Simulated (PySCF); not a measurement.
# C2H2FI (SMILES C=C(F)I) at B3LYP/6-311G(d,p)

Aim: the vertical ionisation energy of C2H2FI at B3LYP/6-311G**, from 2 runs. The job is set up through a Python script.

Program for the calculation: PySCF 2.14.0.

**1. The system as given**

C2H2FI: 6 atoms, total charge 0, spin state singlet. SMILES: `C=C(F)I`. Geometry: relaxed at PBE0-D4/def2-TZVP.

Bond lengths: C1–C2 1.318 Å, C2–F3 1.327 Å, C2–I4 2.077 Å, C1–H5 1.083 Å, C1–H6 1.079 Å. Angles: C1–C2–F3 122.2°, C1–C2–I4 125.3°, F3–C2–I4 112.5°, C2–C1–H5 119.5°, C2–C1–H6 120.8°, H5–C1–H6 119.7°.

**2. A single-point energy at B3LYP/6-311G(d,p)**

job.py

```python
from pyscf import gto, dft

mol = gto.Mole()
mol.atom = '''
C      0.560300     0.096200     0.562100
C     -0.445900    -0.003200    -0.283400
F     -1.642400     0.508500    -0.023500
I     -0.370000    -0.947600    -2.132200
H      0.416800     0.611100     1.504500
H      1.523300    -0.328900     0.326300
'''
mol.max_memory = 1860
mol.charge = 0
mol.spin = 0
mol.verbose = 3
mol.basis = '6-311g**'
mol.build()

mf = dft.RKS(mol, xc='b3lyp')
mf.grids.level = 4
mf.conv_tol = 1e-10
mf.kernel()
if not mf.converged:
    mf = mf.newton().run(mf.mo_coeff, mf.mo_occ)

e_tot = mf.e_tot
print('Final energy', e_tot)
```

Run with:

```console
OMP_NUM_THREADS=1 python job.py
```

Output:

```text
converged SCF energy = -7096.79676960876
Final energy -7096.7967696087635
```

Run time: 22 s. Hardware: 1 thread of Arm Neoverse V2, shared host; peak memory 0.75 GiB.

**3. The doublet cation at the same level**

input.xyz

```xyz
6

C      0.560300     0.096200     0.562100
C     -0.445900    -0.003200    -0.283400
F     -1.642400     0.508500    -0.023500
I     -0.370000    -0.947600    -2.132200
H      0.416800     0.611100     1.504500
H      1.523300    -0.328900     0.326300
```

input.py

```python
from pyscf import gto, dft

mol = gto.M(
    atom='input.xyz',
    basis='6-311g**',
    charge=1,
    verbose=4,
    max_memory=1860,
    spin=1,
)

mf = dft.UKS(mol, xc='b3lyp')
mf.grids.level = 4
mf.conv_tol = 1e-10
mf.kernel()
if not mf.converged:
    mf = mf.newton().run(mf.mo_coeff, mf.mo_occ)

e_tot = mf.e_tot
print('E(%s) = %.9f' % ('B3LYP', e_tot))
```

Run with:

```console
OMP_NUM_THREADS=1 python input.py
```

Output:

```text
PySCF version 2.14.0

[INPUT] num. atoms = 6
[INPUT] num. electrons = 75
[INPUT] charge = 1
[INPUT] spin (= nelec alpha-beta = 2S) = 1
[INPUT] symmetry False subgroup None
[INPUT] Mole.unit = angstrom
[INPUT] Symbol           X                Y                Z      unit          X                Y                Z       unit  Magmom
[INPUT]  1 C      0.560300000000   0.096200000000   0.562100000000 AA    1.058813547594   0.181791653183   1.062215054618 Bohr   0.0
[INPUT]  2 C     -0.445900000000  -0.003200000000  -0.283400000000 AA   -0.842628878944  -0.006047123599  -0.535548383702 Bohr   0.0
[INPUT]  3 F     -1.642400000000   0.508500000000  -0.023500000000 AA   -3.103686186986   0.960925734341  -0.044408563927 Bohr   0.0
[INPUT]  4 I     -0.370000000000  -0.947600000000  -2.132200000000 AA   -0.699198666089  -1.790704475638  -4.029274042798 Bohr   0.0
[INPUT]  5 H      0.416800000000   0.611100000000   1.504500000000 AA    0.787637848719   1.154811634722   2.843092954408 Bohr   0.0
[INPUT]  6 H      1.523300000000  -0.328900000000   0.326300000000 AA    2.878619805550  -0.621530922369   0.616617634446 Bohr   0.0

nuclear repulsion = 301.313143246333
number of shells = 56
number of NR pGTOs = 195
number of NR cGTOs = 128
basis = 6-311g**
ecp = {}

******** <class 'pyscf.dft.uks.UKS'> ********
method = UKS
initial guess = minao
damping factor = 0
level_shift factor = 0
DIIS = <class 'pyscf.scf.diis.CDIIS'>
diis_start_cycle = 1
diis_space = 8
diis_damp = 0
SCF conv_tol = 1e-10
SCF conv_tol_grad = None
SCF max_cycles = 50
direct_scf = True
direct_scf_tol = 1e-13
number electrons alpha = 38  beta = 37
XC library pyscf.dft.libxc version 7.0.0
    S. Lehtola, C. Steigemann, M. J.T. Oliveira, and M. A.L. Marques.,  SoftwareX 7, 1–5 (2018)
XC functionals = b3lyp
    P. J. Stephens, F. J. Devlin, C. F. Chabalowski, and M. J. Frisch.,  J. Phys. Chem. 98, 11623 (1994)
radial grids:
    Treutler-Ahlrichs [JCP 102, 346 (1995); DOI:10.1063/1.469408] (M4) radial grids

becke partition: Becke, JCP 88, 2547 (1988); DOI:10.1063/1.454033
pruning grids: <function nwchem_prune>
grids dens level: 4
symmetrized grids: False
atomic radii adjust function: <function treutler_atomic_radii_adjust>
small_rho_cutoff = 0
Set gradient conv threshold to 1e-05
tot grids = 149056
init E= -7059.68045840102
[... the frontier-level lines of each cycle are left out ...]


cycle= 1 E= -7096.13730415861  delta_E= -36.5  |g|= 4.57  |ddm|= 2.42
cycle= 2 E= -7095.9078043281  delta_E= 0.229  |g|=    2  |ddm|= 1.52
cycle= 3 E= -7095.96214040026  delta_E= -0.0543  |g|= 1.23  |ddm|= 1.77
cycle= 4 E= -7096.38376125563  delta_E= -0.422  |g|= 0.334  |ddm|= 1.15
cycle= 5 E= -7096.41219924573  delta_E= -0.0284  |g|= 0.237  |ddm|= 0.578
cycle= 6 E= -7096.44895953747  delta_E= -0.0368  |g|= 0.0661  |ddm|= 0.282
cycle= 7 E= -7096.45054015887  delta_E= -0.00158  |g|= 0.00831  |ddm|= 0.046
cycle= 8 E= -7096.45060730855  delta_E= -6.71e-05  |g|= 0.00326  |ddm|= 0.0136
cycle= 9 E= -7096.45062318333  delta_E= -1.59e-05  |g|= 0.000821  |ddm|= 0.00716
cycle= 10 E= -7096.4506241491  delta_E= -9.66e-07  |g|= 0.000565  |ddm|= 0.00198
cycle= 11 E= -7096.4506243666  delta_E= -2.18e-07  |g|= 0.000289  |ddm|= 0.000662
cycle= 12 E= -7096.45062442413  delta_E= -5.75e-08  |g|= 8.1e-05  |ddm|= 0.000401
cycle= 13 E= -7096.45062443071  delta_E= -6.58e-09  |g|= 3.52e-05  |ddm|= 0.000143
cycle= 14 E= -7096.45062443175  delta_E= -1.03e-09  |g|= 1.01e-05  |ddm|= 6.06e-05
cycle= 15 E= -7096.4506244318  delta_E= -5.28e-11  |g|= 9.01e-06  |ddm|= 2.4e-05
Extra cycle  E= -7096.45062443161  delta_E= 1.86e-10  |g|= 1.95e-05  |ddm|= 2.4e-05
converged SCF energy = -7096.45062443161  <S^2> = 0.75793205  2S+1 = 2.0079164
E(B3LYP) = -7096.450624432
```

Wall time 50 s (1 thread of Arm Neoverse V2, shared host); peak memory 0.77 GiB.

**4. What came out**

At B3LYP/6-311G**:

```
                                          quantity           value
                      singlet C2H2FI: total energy  -7096.79677 Eh
                     singlet C2H2FI: dipole moment          1.24 D
                       singlet C2H2FI: HOMO energy        -7.06 eV
                       singlet C2H2FI: LUMO energy        -1.23 eV
                     singlet C2H2FI: HOMO–LUMO gap         5.83 eV
                      doublet cation: total energy  -7096.45062 Eh
doublet cation: HOMO energy (highest over α and β)       -13.89 eV
 doublet cation: LUMO energy (lowest over α and β)       -11.79 eV
                              doublet cation: ⟨S²⟩           0.758
vertical ionisation energy (to the doublet cation)        9.419 eV
```

What this shows: Removing an electron at fixed nuclei costs 9.42 eV (909 kJ/mol). −ε(HOMO) before ionisation, 7.06 eV, is 2.36 eV below this ionisation energy. Mulliken charges (singlet C2H2FI) run from -0.21 on C1 to +0.14 on H6. Relativity is left out (singlet C2H2FI) although the molecule holds a heavy atom. Mulliken charges (doublet cation) run from -0.09 on F3 to +0.63 on I4; they depend strongly on the basis. Relativity is left out (doublet cation) although the molecule holds a heavy atom.
